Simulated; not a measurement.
**SrCl2: stress in a strained cell**

SrCl2 is deformed so: x and y strained by -3 %, z held. What stress and forces result, by LAPW, PAW and all-electron datasets made for the crystal?

Computed with an electronic-structure code (DFT PBE, scalar-relativistic, unless a step's input says otherwise).

## Step 1: The system as given

Symmetry: Fm-3m, No. 225, cubic system. The conventional cell has a = 6.971 Å, b = 6.971 Å, c = 6.971 Å, α = 90.00°, β = 90.00°, γ = 90.00°. Sr (site symmetry m-3m) is surrounded by 8 Cl at 3.02 Å. Cl (site symmetry -43m) is surrounded by 4 Sr at 3.02 Å.

As a file:

```cif
data_structure
_symmetry_space_group_name_H-M 'P 1'
_symmetry_Int_Tables_number 1
_cell_length_a 4.9292
_cell_length_b 4.9292
_cell_length_c 4.9292
_cell_angle_alpha 60.000
_cell_angle_beta 60.000
_cell_angle_gamma 60.000
_cell_volume 84.69
loop_
_atom_site_label
_atom_site_type_symbol
_atom_site_fract_x
_atom_site_fract_y
_atom_site_fract_z
_atom_site_occupancy
Sr1 Sr 0.00000 0.00000 0.00000 1
Cl1 Cl 0.25000 0.25000 0.25000 1
Cl2 Cl 0.75000 0.75000 0.75000 1
```

Atoms are numbered in the order of the input: Sr1, Cl2, Cl3.

## Step 2: The deformed structure

Space group Fm-3m before, I4/mmm after.

## Step 3: All-electron LAPW

input.yaml

```yaml
crystal:
  lattice:
    - [0.0, 3.380935, 3.4855]
    - [3.380935, 0.0, 3.4855]
    - [3.380935, 3.380935, 0.0]
  atoms:
    - { symbol: Sr, position: [0.0, 0.0, 0.0] }
    - { symbol: Cl, position: [0.25, 0.25, 0.25] }
    - { symbol: Cl, position: [0.75, 0.75, 0.75] }
kpoints:
  mp_grid: { grid: [8, 8, 8] }
scf:
  occupations: { method: fermi_dirac, width: 0.01 }
hamiltonian:
  xc: pbe
  pseudopotentials: { kind: all_electron, lapw: { basis_error: 0.001 } }
output:
  forces: true
  stress: true
  eigenvalues: true
```

The run is started by

```bash
> dft run input.yaml --threads 1 --pin off --max-ram 4096MiB --backend cpu --events-out ev --progress --plain --runs-dir out
```

The program printed (excerpt; [...] marks lines left out):

```text
LAPW: plane waves up to 6.537 Å⁻¹, error target 1.0e-3 eV per atom; small_component_spin mean_spin; Cl in spheres of 1.434 Å, 15 of its electrons in bands, Dirac shells []; Sr in spheres of 1.524 Å, 26 of its electrons in bands, Dirac shells []
[...]
Pseudopotentials: kind: all_electron
Pseudopotential: Sr, LAPW, valence charge 26, Koelling and Harmon's equation, gaussian nucleus
Pseudopotential: Cl, LAPW, valence charge 15, Koelling and Harmon's equation, gaussian nucleus
Functional definition: PBE
[...]
Crystal: 3 atoms, lattice volume = 79.684 Å³
Basis set: ecut = 162.7912419443652 eV, 347 PW (Γ), FFT grids on a1−a2, a2, a3, exchange–correlation at level 2
Bands: 34, of which v1, the nominal top of the filled ones, is band 28 counted from 1 (27 counted from 0)
Symmetry: 16 space group operations
Space group: I4/mmm (ITA 139), of the structure as read, at distance tolerance 4.3e-5 Å
k-points: 59 of 512
[...]
SCF iter   1: F=—  HF=-111642.840067 eV  |F-HF|=—  |Δ(HF+E_count)|=         —  Δρ=2.00e-2  dr2=5.99e-1  ethr=1.07e-3  ⟨swp⟩=2.2  Hψ=12083  notcnv=0
[...]
the basis was enlarged: its passes take 233.1 KiB over the memory plan, 1 of 1 planned eigensolver slots
[...]
SCF iter   7: F=-111642.595119 eV  HF=-111642.595119 eV  |F-HF|=4.98e-9  |Δ(HF+E_count)|=   3.14e-7  Δρ=1.03e-6  dr2=9.19e-10  ethr=1.04e-10  ⟨swp⟩=3.0  Hψ=6595  notcnv=0
[...]
SCF converged after 7 iterations
Free energy (F): -111642.595119 eV
[...]
E sigma→0 (E₀):  -111642.595119 eV
Fermi energy:    7.466919 eV
[...]
--- Forces (eV/Å), atoms counted from 1 ---
  atom   1  Sr     0.00000000     0.00000000    -0.00000000
  atom   2  Cl     0.00000000     0.00000000    -0.00000000
  atom   3  Cl    -0.00000000     0.00000000     0.00000000
[...]
--- Stress (GPa, compression-positive) ---
        4.335479       0.000000      -0.000000
        0.000000       4.335479      -0.000000
       -0.000000      -0.000000       2.619800
  P = ⅓ Tr σ = 3.7636 GPa (37.636 kbar)
--- Band table (eV; the first three rows and the last of 59) ---
[...]
```

It took 19 s on 1 thread of Intel Xeon at 2.70GHz, shared host; peak memory 0.4 GiB.

In short: pressure 3.76 GPa; gap on the k mesh 5.39 eV.

## Step 4: PAW with frozen cores

input.yaml: that of step 3 with these lines changed.

```diff
@@ -15,3 +15,3 @@
   xc: pbe
-  pseudopotentials: { kind: all_electron, lapw: { basis_error: 0.001 } }
+  pseudopotentials: { kind: paw }
 output:
@@ -20 +20,6 @@
   eigenvalues: true
+  efg: { contact_densities: true }
+  write_density: true
+  write_potential: true
+  elf: true
+  volumetric_format: npy
```

The run is started by

```bash
> dft run input.yaml --threads 1 --pin off --max-ram 4096MiB --backend cpu --events-out ev --progress --plain --runs-dir out
```

The program printed:

```text
Sr: output.efg is read without spin–orbit coupling, which moves field gradients at and beside such atoms by some per cent and up to a factor of two; PAW files take it under magnetization.noncollinear and magnetization.spin_orbit
Engine: dft
Pseudopotentials: kind: paw
Pseudopotential: Sr, paw, valence charge 10, recommended cutoff 420 eV (normal)
Pseudopotential: Cl, paw, valence charge 7, recommended cutoff 420 eV (normal)
Functional definition: PBE
  parameter kappa = 0.804
  parameter beta = 0.06672455060314922
  exchange = pbe_x(kappa = kappa, mu = beta*pi^2/3)
  correlation = pbe_c(beta = beta)
Crystal: 3 atoms, lattice volume = 79.684 Å³
Basis set: ecut = 420 eV, 1515 PW (Γ), exchange–correlation on 72×72×64 points (8 copies of the dense FFT grid, shifted against one another)
Bands: 16, of which v1, the nominal top of the filled ones, is band 12 counted from 1 (11 counted from 0)
Symmetry: 16 space group operations
Space group: I4/mmm (ITA 139), of the structure as read, at distance tolerance 4.3e-5 Å
k-points: 59 of 512
Non-local potential: Sr, projectors of the file, l = 0: 3, l = 1: 2, l = 2: 2
Non-local potential: Cl, projectors of the file, l = 0: 2, l = 1: 2, l = 2: 2
PAW form: soft (Blöchl's): semilocal exchange-correlation on the pseudo side does not see the compensation charge
PAW one-centre angular grid: Sr, 110 points (default); XC on 64 Gauss nodes
PAW one-centre angular grid: Cl, 110 points (default); XC on 64 Gauss nodes
Initial density: superposition of atomic densities (neutral atoms: chi_scale 0, normalization atom), corrected by the library's trained network
Initial wavefunctions: pseudopotential atomic-orbital guess
Functional: x = pbe(κ = 0.804, μ = 0.2195149727645171), c = pbe(β = 0.06672455060314922)
SCF iter   1: F=—  HF=-5710.639905 eV  |F-HF|=—  |Δ(HF+E_count)|=         —  Δρ=3.88e-4  dr2=5.30e-5  ethr=1.77e-3  ⟨swp⟩=9.9  Hψ=7023  notcnv=0
preconditioner: auto → none  [insulator: Δε(μ)=5.390 eV  Ē_g=14.240 eV  σ=0.010 eV  W_gap=1.00  n_scr=14 (ndim 8)  ℏωp=19.5 eV  f_vac=0.078  D(μ)=0.00/eV (n_scr^D=0)  ε∞_Penn≈2.9]
SCF iter   2: F=—  HF=-5710.641398 eV  |F-HF|=—  |Δ(HF+E_count)|=   1.49e-3  Δρ=1.95e-4  dr2=1.47e-5  ethr=2.21e-7  ⟨swp⟩=3.9  Hψ=3372  notcnv=0
SCF iter   3: F=—  HF=-5710.641455 eV  |F-HF|=—  |Δ(HF+E_count)|=   5.69e-5  Δρ=9.40e-5  dr2=2.56e-6  ethr=6.10e-8  ⟨swp⟩=2.0  Hψ=1755  notcnv=0
SCF iter   4: F=—  HF=-5710.641482 eV  |F-HF|=—  |Δ(HF+E_count)|=   2.72e-5  Δρ=1.74e-5  dr2=2.07e-7  ethr=1.07e-8  ⟨swp⟩=2.0  Hψ=1748  notcnv=0
iter 5 did not close the SCF: its close was put off for the readings that it lacked (scf_convergence_deferred on its scf_iter line)
SCF iter   5: F=-5710.641483 eV  HF=-5710.641483 eV  |F-HF|=2.20e-8  |Δ(HF+E_count)|=   9.12e-7  Δρ=5.31e-6  dr2=2.93e-8  ethr=8.63e-10  ⟨swp⟩=2.0  Hψ=1518  notcnv=0
SCF iter   6: F=-5710.641483 eV  HF=-5710.641483 eV  |F-HF|=3.47e-9  |Δ(HF+E_count)|=   3.06e-8  Δρ=2.34e-6  dr2=4.79e-9  ethr=1.22e-10  ⟨swp⟩=6.7  Hψ=6331  notcnv=0
SCF 1 converged in 6 iterations: F = -5710.641483 eV  dr2 = 4.79e-9
SCF converged after 6 iterations
Free energy (F): -5710.641483 eV
Harris-Foulkes:  -5710.641483 eV  (|F-HF|=3.47e-9)
Internal energy: -5710.641483 eV  (E = F + TS)
E sigma→0 (E₀):  -5710.641483 eV
Fermi energy:    6.491939 eV
--- Per-component energies (eV) ---
  E_band       = -132.496975
  E_kinetic    = 570.996918
  E_local      = -1143.650578  (includes V_loc(G=0)·N_el)
  E_nonlocal   = 259.076118
  E_hartree    = 312.453938
  E_xc         = -389.964309
  E_vxc        = -409.235126  (∫ρ·V_xc dr)
  E_paw        = -4013.431291  (= ΣΔE_a)
  E_vpaw       = -34.593137  (= ΣTr[D̂ρ^β])
  E_aug_tail   = 0.000179  (compensation charges beyond the density's cutoff)
  E_ewald      = -1306.122458
  E_smearing   = -0.000000  (= −TS)
  E_closure    = -0.000000  (closes the sum)
  Σ components = -5710.641483   (vs F -5710.641483, Δ=0.00e0)
--- Forces (eV/Å), atoms counted from 1 ---
  atom   1  Sr     0.00000000     0.00000000     0.00000000
  atom   2  Cl     0.00000000     0.00000000    -0.00000000
  atom   3  Cl    -0.00000000     0.00000000     0.00000000
  max |Σ_I F_I| component: 1.14e-29 eV/Å
--- Stress (GPa, compression-positive) ---
        4.335160       0.000000      -0.000000
        0.000000       4.335160      -0.000000
       -0.000000      -0.000000       2.619079
  P = ⅓ Tr σ = 3.7631 GPa (37.631 kbar)
--- PAW observables at the nuclei: V_zz in 10²¹ V/m², potentials from the cell's mean, atoms counted from 1 ---
  atom   1  Sr V_zz =    -0.628609   η = 0.0000   by run symmetry: allowed
            electrostatic potential = -5506.229040 V   contact ρ = 401063.180601 e/Å³
  atom   2  Cl V_zz =    +0.950841   η = 0.0000   by run symmetry: allowed
            electrostatic potential = -1775.613051 V   contact ρ = 24093.414776 e/Å³
  atom   3  Cl V_zz =    +0.950841   η = 0.0000   by run symmetry: allowed
            electrostatic potential = -1775.613051 V   contact ρ = 24093.414776 e/Å³
--- Band table (eV; the first three rows and the last of 59) ---
  k-point 0: bands = ["-28.8984", "-10.9250", "-10.9250", "-10.9195", "-9.7790", "-8.7893", "1.3495", "1.3495", "1.4454", "3.2062", "3.4523", "3.4523", "9.2586", "9.7445", "9.9014", "12.6970"]
  k-point 1: bands = ["-28.8977", "-11.0163", "-10.9276", "-10.9244", "-9.6434", "-8.8297", "1.4175", "1.4455", "1.5367", "3.0750", "3.2905", "3.3483", "9.5857", "9.9402", "10.0368", "12.0771"]
  k-point 2: bands = ["-28.8960", "-11.1832", "-10.9338", "-10.9319", "-9.4043", "-8.8903", "1.6043", "1.6309", "1.8137", "2.7088", "3.0014", "3.0889", "10.1112", "10.3020", "10.4824", "11.6764"]
  k-point 58: bands = ["-28.8923", "-11.4579", "-10.9682", "-10.9682", "-9.0992", "-8.7877", "0.7428", "1.7045", "1.7045", "3.3368", "3.3368", "3.6005", "9.1872", "10.7762", "11.5182", "11.7904"]
```

Run time: 7.9 s. Hardware: 1 thread of Intel Xeon at 2.70GHz, shared host; peak memory 0.43 GiB.

This run gives: pressure 3.76 GPa; gap on the k mesh 5.39 eV; Vzz Sr1 -0.63 (η = 0.00), Cl2 0.95 (η = 0.00) (10²¹ V/m²).

The fields are shown in the conventional cell of this run's space group, carried over from its grid by interpolation.

Density in a lattice plane of the grid's cell (edges 4.78 and 6.97 Å, at 0.000 of the third edge), which holds Sr and Cl.

Ten even steps from '0' (-0.13 e/Å³) to '9' (2.62 e/Å³):
```
9973100010001379
7631111222111136
2111113454311111
0000125656521000
0000136404631000
0000125656521000
0000013454310000
0000001121100000
0000000010000000
0000000000000000
0000000010000000
0000001121100000
0000013454310000
0000125656521000
0000136404631000
0000125656521000
2111113454311111
7631111222111136
9973100010001379
4894100000001498
```
Columns run along the first of these edges and rows up along the second, over one cell in 16 and 20 even steps from the bottom left corner. Atoms in the plane (fractional): Sr at (0.00, 0.00), Cl at (0.50, 0.75), Cl at (0.50, 0.25).

ELF in the same plane.

Ten even steps from ' ' (0.00) to '@' (0.88):
```
++##@@%%..  ::--==--::  ..%%@@##
@@@@%%==  --##%%@@%%##--  ==%%@@
##**--..--%%@@@@@@@@@@%%--..--**
..    ::##@@@@%%**%%@@@@##::    
      ==%%@@@@++::++@@@@%%==    
      ==%%@@@@%%**%%@@@@%%==    
      --**%%@@@@@@@@@@%%**--    
      ..==**%%%%@@%%%%**==..    
        ..::----==----::..      
                                
        ..::----==----::..      
      ..==**%%%%@@%%%%**==..    
      --**%%@@@@@@@@@@%%**--    
      ==%%@@@@%%**%%@@@@%%==    
      ==%%@@@@++::++@@@@%%==    
..    ::##@@@@%%**%%@@@@##::    
##**--..--%%@@@@@@@@@@%%--..--**
@@@@%%==  --##%%@@%%##--  ==%%@@
++##@@%%..  ::--==--::  ..%%@@##
  --@@@@--              --@@@@--
```
Columns run along the first of these edges and rows up along the second, over one cell in 16 and 20 even steps from the bottom left corner. Atoms in the plane (fractional): Sr at (0.00, 0.00), Cl at (0.50, 0.75), Cl at (0.50, 0.25).

Both are smooth fields of the valence electrons: close to the nuclei they are not physical.

The highest ELF values outside the cores: 0.89 in the shell around Cl, 0.8 Å from Cl.

## Step 5: Datasets made for this crystal

input.yaml: that of step 4 with these lines changed.

```diff
@@ -15,3 +15,3 @@
   xc: pbe
-  pseudopotentials: { kind: paw }
+  pseudopotentials: { kind: all_electron, datasets: crystal }
 output:
@@ -21,5 +21 @@
   efg: { contact_densities: true }
-  write_density: true
-  write_potential: true
-  elf: true
-  volumetric_format: npy
```

The run is started by

```bash
> dft run input.yaml --threads 1 --pin off --max-ram 4096MiB --backend cpu --events-out ev --progress --plain --runs-dir out
```

The program printed (excerpt; [...] marks lines left out):

```text
[...]
Sr: output.efg is read without spin–orbit coupling, which moves field gradients at and beside such atoms by some per cent and up to a factor of two; PAW files take it under magnetization.noncollinear and magnetization.spin_orbit
[...]
Pseudopotentials: kind: all_electron
Pseudopotential: Sr, paw, valence charge 10, recommended cutoff 240 eV (normal), Koelling and Harmon's equation, gaussian nucleus
Pseudopotential: Cl, paw, valence charge 7, recommended cutoff 240 eV (normal), Koelling and Harmon's equation, gaussian nucleus
Functional definition: PBE
[...]
Crystal: 3 atoms, lattice volume = 79.684 Å³
Basis set: ecut = 240 eV, 661 PW (Γ), exchange–correlation on 50×50×50 points (8 copies of the dense FFT grid, shifted against one another)
Bands: 16, of which v1, the nominal top of the filled ones, is band 12 counted from 1 (11 counted from 0)
Symmetry: 16 space group operations
[...]
--- Stress (GPa, compression-positive) ---
        4.336737       0.000000      -0.000000
        0.000000       4.336737      -0.000000
       -0.000000      -0.000000       2.620832
  P = ⅓ Tr σ = 3.7648 GPa (37.648 kbar)
--- PAW observables at the nuclei: V_zz in 10²¹ V/m², potentials from the cell's mean, atoms counted from 1 ---
  atom   1  Sr V_zz =    -0.615228   η = -0.0000   by run symmetry: allowed
            electrostatic potential = -5506.214362 V   contact ρ = 401133.240034 e/Å³
  atom   2  Cl V_zz =    +0.941427   η = 0.0000   by run symmetry: allowed
            electrostatic potential = -1775.490793 V   contact ρ = 24118.256205 e/Å³
  atom   3  Cl V_zz =    +0.941427   η = 0.0000   by run symmetry: allowed
            electrostatic potential = -1775.490793 V   contact ρ = 24118.256205 e/Å³
--- Band table (eV; the first three rows and the last of 59) ---
  k-point 0: bands = ["-27.9234", "-9.9498", "-9.9498", "-9.9443", "-8.8048", "-7.8155", "2.3244", "2.3244", "2.4204", "4.1809", "4.4269", "4.4269", "10.2335", "10.7201"]
[...]
```

Run time: 13 s. Hardware: 1 thread of Intel Xeon at 2.70GHz, shared host; peak memory 0.47 GiB.

Read from it: pressure 3.76 GPa; gap on the k mesh 5.39 eV; Vzz Sr1 -0.62 (η = 0.00), Cl2 0.94 (η = 0.00) (10²¹ V/m²).

## Step 6: Side by side

Stress (GPa, compression positive):

| method | xx | yy | zz | yz | xz | xy |
| --- | --- | --- | --- | --- | --- | --- |
| LAPW | 4.34 | 4.34 | 2.62 | 0.00 | 0.00 | 0.00 |
| PAW | 4.34 | 4.34 | 2.62 | 0.00 | 0.00 | 0.00 |
| crystal datasets | 4.34 | 4.34 | 2.62 | 0.00 | 0.00 | 0.00 |

| method | pressure (GPa) | gap on the k mesh (eV) | Vzz Sr1 (10²¹ V/m²) | Vzz Cl2 (10²¹ V/m²) | SCF cycles, all passes | time |
| --- | --- | --- | --- | --- | --- | --- |
| LAPW | 3.76 | 5.39 | – | – | 7 | 19 s |
| PAW | 3.76 | 5.39 | -0.63 | 0.95 | 6 | 7.9 s |
| crystal datasets | 3.76 | 5.39 | -0.62 | 0.94 | 7 | 13 s |

## Step 7: Summary of results

| quantity | value |
| --- | --- |
| pressure | LAPW 3.76, PAW 3.76, crystal datasets 3.76 GPa |
| largest shear or deviatoric stress (LAPW) | 1.14 GPa |

The largest part of the stress beyond the pressure is 1.14 GPa in size, in the zz component; the atoms are carried along and not relaxed. No run of the undeformed cell stands beside it, so the pressure holds what the given cell had before the change. PAW: stress within 0.01 GPa of LAPW. Crystal datasets: stress within 0.01 GPa of LAPW.
